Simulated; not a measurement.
# SnH: a trial structure relaxed

Aim: relax a trial structure of SnH and see where it ends.

Program: an electronic-structure code. Level of theory: DFT PBE, scalar-relativistic, plane waves, PAW. These are calculated values, not measurements.

**1. The structure to begin with**

Symmetry: Fm-3m, No. 225, cubic system. Conventional cell: a = 5.225 Å, b = 5.225 Å, c = 5.225 Å, α = 90.00°, β = 90.00°, γ = 90.00°. Sn (site symmetry m-3m) is surrounded by 6 H at 2.61 Å. Around H (site symmetry m-3m) lie 6 Sn at 2.61 Å.

Structure file:

```
Sn H
1.0
     0.00000    2.61274    2.61274
     2.61274    0.00000    2.61274
     2.61274    2.61274    0.00000
Sn H
1 1
Direct
  0.00000 0.00000 0.00000
  0.50000 0.50000 0.50000
```

Recipe of the guess: species swapped into a database cell of TbAs (Fm-3m, No. 225), with H on the Tb sites and Sn on the As sites. Lengths come from tabulated atomic sizes and are only a guess.

**2. The guess as it stands, on a coarse mesh**

File input.yaml:

```yaml
crystal:
  lattice:
    - [0.0, 2.61274154, 2.61274154]
    - [2.61274154, 0.0, 2.61274154]
    - [2.61274154, 2.61274154, 0.0]
  atoms:
    - { symbol: Sn, position: [0.0, 0.0, 0.0] }
    - { symbol: H, position: [0.5, 0.5, 0.5] }
basis:
  ecutwfc: 420
kpoints:
  mp_grid: { grid: [6, 6, 6] }
hamiltonian:
  xc: pbe
scf:
  occupations: { method: gaussian, width: 0.1 }
  lower_state_search: "off"
output:
  forces: true
  stress: true
  eigenvalues: true
```

Launch:

```
dft run input.yaml --threads 1 --pin off --max-ram 2560MiB --backend cpu --events-out ev --progress --plain --runs-dir out
```

Log:

```text
[... 32 lines left out ...]
SCF 1 converged in 6 iterations: F = -6038.930089 eV  dr2 = 2.43e-10
SCF converged after 6 iterations
Free energy (F): -6038.930089 eV
Harris-Foulkes:  -6038.930089 eV  (|F-HF|=2.20e-10)
Internal energy: -6038.922389 eV  (E = F + TS)
E sigma→0 (E₀):  -6038.926239 eV
Entropy (-TS):   -0.007700 eV (-3.850 meV/atom)
Fermi energy:    8.057656 eV
--- Per-component energies (eV) ---
  E_band       = -118.169107
  E_kinetic    = 195.516245
  E_local      = -958.616109  (includes V_loc(G=0)·N_el)
  E_nonlocal   = -31.875413
  E_hartree    = 566.968034
  E_xc         = -390.589854
  E_vxc        = -106.076957  (∫ρ·V_xc dr)
  E_paw        = -4133.803500  (= ΣΔE_a)
  E_vpaw       = -351.051388  (= ΣTr[D̂ρ^β])
  E_aug_tail   = -0.000930  (compensation charges beyond the density's cutoff)
  E_ewald      = -1286.520863
  E_smearing   = -0.007700  (= −TS)
  E_closure    = 0.000000  (closes the sum)
  Σ components = -6038.930089   (vs F -6038.930089, Δ=0.00e0)
--- Forces (eV/Å), atoms counted from 1 ---
  atom   1  Sn     0.00000000     0.00000000     0.00000000
  atom   2  H      0.00000000    -0.00000000     0.00000000
  max |Σ_I F_I| component: 1.79e-30 eV/Å
--- Stress (GPa, compression-positive) ---
       -5.652056       0.000000      -0.000000
        0.000000      -5.652056       0.000000
        0.000000      -0.000000      -5.652056
  P = ⅓ Tr σ = -5.6521 GPa (-56.521 kbar)
--- Band table (eV; the first three rows and the last of 16) ---
  k-point 0: bands = ["-13.6292", "-13.6292", "-13.6292", "-13.5923", "-13.5923", "-2.4495", "9.7956", "13.1863", "13.1863", "13.1863", "17.9470", "17.9470"]
  k-point 1: bands = ["-13.6274", "-13.6218", "-13.6218", "-13.5909", "-13.5909", "-1.9883", "8.1280", "12.3181", "12.8051", "12.8051", "16.8401", "18.4349"]
  k-point 2: bands = ["-13.6245", "-13.6206", "-13.6206", "-13.5747", "-13.5747", "-0.6151", "4.8334", "11.5011", "12.2812", "12.2812", "16.1411", "16.9037"]
  k-point 15: bands = ["-13.6359", "-13.6263", "-13.5839", "-13.5740", "-13.5572", "2.4127", "4.6585", "5.6016", "7.4312", "11.8854", "16.0044", "19.6128"]
```

Run time: 0.4 s. Hardware: 1 thread of Intel Xeon 6975P-C (Granite Rapids), shared host; peak memory 0.34 GiB.

The probe gives pressure -5.7 GPa, largest force 0.00 eV/Å, gap on this mesh none (metal). A cheap, loose relaxation comes first.

**3. A loose first relaxation**

Edit input.yaml of step 2 so:

```diff
@@ -21 +21,6 @@
   eigenvalues: true
+relax:
+  adjacent_minimum: "off"
+  f_tol: 0.04
+  max_steps: 70
+  cell: { stress_tol: 0.4 }
```

Launch:

```
dft run input.yaml --threads 1 --pin off --max-ram 2560MiB --backend cpu --events-out ev --progress --plain --runs-dir out
```

Log:

```text
Warning: RAYON_NUM_THREADS=1 ignored (pool sized by the plan → 1); use --threads N
Engine: dft, x86_64-unknown-linux-gnu
Pseudopotentials: kind: paw
Pseudopotential: Sn, paw, valence charge 14, recommended cutoff 420 eV (normal), Sn.paw
Pseudopotential: H, paw, valence charge 1, recommended cutoff 420 eV (normal), H.paw
Functional definition: PBE
  parameter kappa = 0.804
  parameter beta = 0.06672455060314922
  exchange = pbe_x(kappa = kappa, mu = beta*pi^2/3)
  correlation = pbe_c(beta = beta)
Crystal: 2 atoms, lattice volume = 35.671 Å³
Basis set: ecut = 420 eV, 725 PW (Γ), exchange–correlation on 50×50×50 points (8 copies of the dense FFT grid, shifted against one another)
Bands: 12, of which v1, the nominal top of the filled ones, is band 8 counted from 1 (7 counted from 0)
Symmetry: 48 space group operations
Space group: Fm-3m (ITA 225), of the structure as read, at distance tolerance 3.3e-5 Å
k-points: 16 of 216
Non-local potential: Sn, projectors of the file, l = 0: 2, l = 1: 2, l = 2: 2, l = 3: 2
Non-local potential: H, projectors of the file, l = 0: 2, l = 1: 1
PAW form: soft (Blöchl's): semilocal exchange-correlation on the pseudo side does not see the compensation charge
PAW one-centre angular grid: Sn, 590 points (default); XC on 64 Gauss nodes
PAW one-centre angular grid: H, 110 points (default); XC on 64 Gauss nodes
Initial density: superposition of atomic densities (neutral atoms: chi_scale 0, normalization atom), corrected by the library's trained network
Initial wavefunctions: pseudopotential atomic-orbital guess
Functional: x = pbe(κ = 0.804, μ = 0.2195149727645171), c = pbe(β = 0.06672455060314922)
SCF iter   1: F=—  HF=-6038.932336 eV  |F-HF|=—  |Δ(HF+E_count)|=         —  Δρ=3.76e-3  dr2=6.19e-3  ethr=1.77e-3  ⟨swp⟩=5.0  Hψ=1067  notcnv=0
preconditioner: auto → none  [insulator: Δε(μ)=0.381 eV  Ē_g=21.743 eV  σ=0.100 eV  W_gap=0.52  n_scr=8 (ndim 8)  ℏωp=24.1 eV  f_vac=0.000  D(μ)=1.40/eV (n_scr^D=14)  ε∞_Penn≈2.2]
SCF iter   2: F=—  HF=-6038.930119 eV  |F-HF|=—  |Δ(HF+E_count)|=   2.22e-3  Δρ=6.61e-4  dr2=2.23e-4  ethr=4.13e-5  ⟨swp⟩=1.6  Hψ=332  notcnv=0
SCF iter   3: F=—  HF=-6038.930075 eV  |F-HF|=—  |Δ(HF+E_count)|=   4.47e-5  Δρ=2.47e-4  dr2=2.34e-5  ethr=1.49e-6  ⟨swp⟩=2.5  Hψ=302  notcnv=0
SCF iter   4: F=—  HF=-6038.930088 eV  |F-HF|=—  |Δ(HF+E_count)|=   1.30e-5  Δρ=6.24e-5  dr2=1.26e-6  ethr=1.56e-7  ⟨swp⟩=1.2  Hψ=193  notcnv=0
iter 5 did not close the SCF: its close was put off for the readings that it lacked (scf_convergence_deferred on its scf_iter line)
SCF iter   5: F=-6038.930089 eV  HF=-6038.930089 eV  |F-HF|=1.94e-8  |Δ(HF+E_count)|=   1.41e-6  Δρ=7.14e-6  dr2=1.25e-8  ethr=8.39e-9  ⟨swp⟩=1.9  Hψ=205  notcnv=0
SCF iter   6: F=-6038.930089 eV  HF=-6038.930089 eV  |F-HF|=2.20e-10  |Δ(HF+E_count)|=   2.05e-8  Δρ=9.20e-7  dr2=2.43e-10  ethr=8.33e-11  ⟨swp⟩=4.2  Hψ=844  notcnv=0
SCF 1 converged in 6 iterations: F = -6038.930089 eV  dr2 = 2.43e-10
relax step   1: F+E_penalty+E_count = -6038.93008909 eV  Δ(F+E_penalty+E_count) = +0.000e0 eV  max|allowed force component| = 4.355e-31 eV/Å  Δτ_max = 0.0000 Å  P = -5.652 GPa  Ω = 35.671 Å³  (6 SCF iters, dr2 threshold 1.00e-7 eV, accepted)
Crystal: 2 atoms, lattice volume = 30.705 Å³
Basis set: ecut = 420 eV, 609 PW (Γ), exchange–correlation on 50×50×50 points (8 copies of the dense FFT grid, shifted against one another)
Initial density: handed on by an earlier stage of this run
Initial wavefunctions: those handed on with the density
iter 1 solved again at ethr=5.77e-5 eV; its pass at ethr=3.10e-3 eV (dr2=8.66e-3 eV) is discarded
SCF iter   1: F=—  HF=-6039.033405 eV  |F-HF|=—  |Δ(HF+E_count)|=         —  Δρ=4.84e-3  dr2=8.78e-3  ethr=5.77e-5  ⟨swp⟩=1.7  Hψ=1561  notcnv=0
preconditioner: auto → none  [insulator: Δε(μ)=0.436 eV  Ē_g=22.357 eV  σ=0.100 eV  W_gap=0.50  n_scr=8 (ndim 8)  ℏωp=26.0 eV  f_vac=0.000  D(μ)=1.25/eV (n_scr^D=14)  ε∞_Penn≈2.3]
SCF iter   2: F=—  HF=-6039.030296 eV  |F-HF|=—  |Δ(HF+E_count)|=   3.11e-3  Δρ=6.54e-4  dr2=7.77e-5  ethr=5.77e-5  ⟨swp⟩=1.9  Hψ=216  notcnv=0
SCF iter   3: F=—  HF=-6039.030307 eV  |F-HF|=—  |Δ(HF+E_count)|=   1.13e-5  Δρ=1.84e-4  dr2=4.79e-6  ethr=5.18e-7  ⟨swp⟩=2.0  Hψ=285  notcnv=0
SCF iter   4: F=—  HF=-6039.030317 eV  |F-HF|=—  |Δ(HF+E_count)|=   9.99e-6  Δρ=5.59e-5  dr2=4.13e-7  ethr=3.19e-8  ⟨swp⟩=2.0  Hψ=228  notcnv=0
SCF iter   5: F=-6039.030318 eV  HF=-6039.030318 eV  |F-HF|=1.35e-10  |Δ(HF+E_count)|=   9.70e-7  Δρ=2.35e-6  dr2=5.89e-10  ethr=1.33e-9  ⟨swp⟩=6.6  Hψ=957  notcnv=0
SCF 2 converged in 5 iterations: F = -6039.030318 eV  dr2 = 5.89e-10
relax step   2: F+E_penalty+E_count = -6039.03031810 eV  Δ(F+E_penalty+E_count) = -1.002e-1 eV  max|allowed force component| = 5.423e-31 eV/Å  Δτ_max = 0.0000 Å  P = +0.310 GPa  Ω = 30.705 Å³  energy of the carried Pulay correction = +2.323e-3 eV  (5 SCF iters, dr2 threshold 2.00e-7 eV, accepted)
Basis set: ecut = 420 eV, 609 PW (Γ), exchange–correlation on 48×48×48 points (8 copies of the dense FFT grid, shifted against one another)
Initial wavefunctions: pseudopotential atomic-orbital guess (no wavefunctions were taken with the density)
iter 1 solved again at ethr=1.92e-7 eV; its pass at ethr=3.10e-3 eV (dr2=2.89e-5 eV) is discarded
SCF iter   1: F=—  HF=-6039.028747 eV  |F-HF|=—  |Δ(HF+E_count)|=         —  Δρ=2.16e-4  dr2=1.74e-6  ethr=1.92e-7  ⟨swp⟩=2.6  Hψ=1529  notcnv=0
preconditioner: auto → none  [insulator: Δε(μ)=0.440 eV  Ē_g=22.418 eV  σ=0.100 eV  W_gap=0.50  n_scr=8 (ndim 8)  ℏωp=26.0 eV  f_vac=0.000  D(μ)=1.25/eV (n_scr^D=14)  ε∞_Penn≈2.3]
SCF iter   2: F=—  HF=-6039.028751 eV  |F-HF|=—  |Δ(HF+E_count)|=   4.26e-6  Δρ=1.05e-4  dr2=3.62e-7  ethr=1.16e-8  ⟨swp⟩=2.8  Hψ=314  notcnv=0
SCF iter   3: F=—  HF=-6039.028754 eV  |F-HF|=—  |Δ(HF+E_count)|=   2.58e-6  Δρ=2.23e-5  dr2=2.25e-8  ethr=2.41e-9  ⟨swp⟩=2.0  Hψ=229  notcnv=0
SCF iter   4: F=-6039.028754 eV  HF=-6039.028754 eV  |F-HF|=7.62e-10  |Δ(HF+E_count)|=   1.17e-7  Δρ=2.31e-6  dr2=5.84e-10  ethr=8.53e-12  ⟨swp⟩=3.1  Hψ=769  notcnv=0
SCF 3 converged in 4 iterations: F = -6039.028754 eV  dr2 = 5.84e-10
relax step   3: F+E_penalty+E_count = -6039.02875410 eV  Δ(F+E_penalty+E_count) = +1.564e-3 eV  max|allowed force component| = 5.588e-31 eV/Å  Δτ_max = 0.0000 Å  P = +0.269 GPa  Ω = 30.705 Å³  stress off target by 2.69e-1 GPa  SCF on the basis re-selected at this cell (its energy is not comparable with the rows above)  (4 SCF iters)
basis re-selected at this cell: Δ(F+E_penalty+E_count) = +1.564e-3 eV, ΔP = -0.041 GPa vs the last step (what re-selecting the basis moved, of the pressure what is left beyond the Pulay correction that the steps carried, after the strain that the cell walked since its last selection, with what the two solves' SCF thresholds leave and, on support functions, any second-order correction that the steps lacked; it is no measure of the basis error at this ecutwfc). The dense FFT grid was sized anew with the basis: this SCF ran on 24×24×24 points, the steps before it on 25×25×25, so part of this shift can come from that change (see relax.cell in the input reference). This SCF's stress stands 2.69e-1 GPa from its target on what of the cell is left free (relax.cell.stress_tol is 4.00e-1 GPa) and its largest allowed force component is 5.59e-31 eV/Å (relax.f_tol is 4.00e-2 eV/Å): within both
SCF converged after 4 iterations
Free energy (F): -6039.028754 eV
Harris-Foulkes:  -6039.028754 eV  (|F-HF|=7.62e-10)
Internal energy: -6039.022481 eV  (E = F + TS)
E sigma→0 (E₀):  -6039.025618 eV
Entropy (-TS):   -0.006273 eV (-3.136 meV/atom)
Fermi energy:    9.860859 eV
--- Per-component energies (eV) ---
  E_band       = -90.480275
  E_kinetic    = 197.958840
  E_local      = -856.392927  (includes V_loc(G=0)·N_el)
  E_nonlocal   = -31.643256
  E_hartree    = 529.489211
  E_xc         = -391.732367
  E_vxc        = -107.670221  (∫ρ·V_xc dr)
  E_paw        = -4134.248064  (= ΣΔE_a)
  E_vpaw       = -351.710184  (= ΣTr[D̂ρ^β])
  E_aug_tail   = -0.000975  (compensation charges beyond the density's cutoff)
  E_ewald      = -1352.452944
  E_smearing   = -0.006273  (= −TS)
  E_closure    = 0.000000  (closes the sum)
  Σ components = -6039.028754   (vs F -6039.028754, Δ=0.00e0)
--- Forces (eV/Å), atoms counted from 1 ---
  atom   1  Sn    -0.00000000    -0.00000000    -0.00000000
  atom   2  H      0.00000000    -0.00000000    -0.00000000
  max |Σ_I F_I| component: 5.26e-31 eV/Å
--- Stress (GPa, compression-positive) ---
        0.269351       0.000000       0.000000
        0.000000       0.269351       0.000000
        0.000000       0.000000       0.269351
  P = ⅓ Tr σ = 0.2694 GPa (2.694 kbar)
--- Band table (eV; the first three rows and the last of 16) ---
  k-point 0: bands = ["-11.6743", "-11.6743", "-11.6743", "-11.6172", "-11.6172", "-1.5888", "12.4854", "16.0422", "16.0422", "16.0422", "20.1566", "20.5985"]
  k-point 1: bands = ["-11.6726", "-11.6626", "-11.6626", "-11.6150", "-11.6150", "-1.0654", "10.4720", "14.8621", "15.5654", "15.5654", "19.4396", "21.2499"]
  k-point 2: bands = ["-11.6703", "-11.6629", "-11.6629", "-11.5865", "-11.5865", "0.5064", "6.6152", "13.8146", "14.9502", "14.9502", "19.1059", "19.4238"]
  k-point 15: bands = ["-11.6887", "-11.6820", "-11.6003", "-11.5880", "-11.5545", "4.3232", "6.3636", "7.0269", "9.1293", "14.4872", "18.4343", "22.7311"]
--- Relaxed structure (2 steps of the walk, 2 accepted, 1 SCFs on fresh bases) ---
  F+E_penalty+E_count = -6039.02875410 eV   max|allowed force component| = 5.588e-31 eV/Å   (the final SCF, on the basis selected at the relaxed cell)
  cell:  # Å, volume = 30.7046 Å³
    - [1.146458707401508e-34, 2.485370389925, 2.485370389925]
    - [2.485370389925, -4.7132191304284215e-34, 2.485370389925]
    - [2.485370389925, 2.485370389925, 6.369215041119487e-34]
  atoms:
    - { symbol: Sn, position: [-3.071374638003223e-36, 1.074981123301128e-35, 2.6106684423027397e-35] }
    - { symbol: H, position: [0.5, 0.5, 0.5] }
```

Run time: 1.1 s. Hardware: 1 thread of Intel Xeon 6975P-C (Granite Rapids), shared host; peak memory 0.35 GiB.

Step by step:

| step | E - E(step 1) (eV/cell) | largest force component (eV/Å) | pressure (GPa) | volume (Å³) |
| --- | --- | --- | --- | --- |
| 1 | 0.0000 | 0.0000 | -5.65 | 35.67 |
| 2 | -0.1002 | 0.0000 | 0.31 | 30.70 |
| 3 | -0.0987 | 0.0000 | 0.27 | 30.70 |

Step 1 is the start. Step 3 repeats the geometry before it on a plane-wave basis chosen anew for that cell, so its energy need not be comparable with the rows above.

Lengths and angles in the start's conventional setting:

|  | before | after | change |
| --- | --- | --- | --- |
| a (Å) | 5.225 | 4.971 | -4.9 % |
| b (Å) | 5.225 | 4.971 | -4.9 % |
| c (Å) | 5.225 | 4.971 | -4.9 % |
| volume (Å³/atom) | 17.84 | 15.35 | -13.9 % |
| shortest distance (Å) | 2.613 | 2.485 | -4.9 % |
| space group (0.01 Å) | Fm-3m | Fm-3m | same |

Forces and stress were held to the start's 48 operations: a distortion of lower symmetry was not tested.

[end of part 1 of 2]
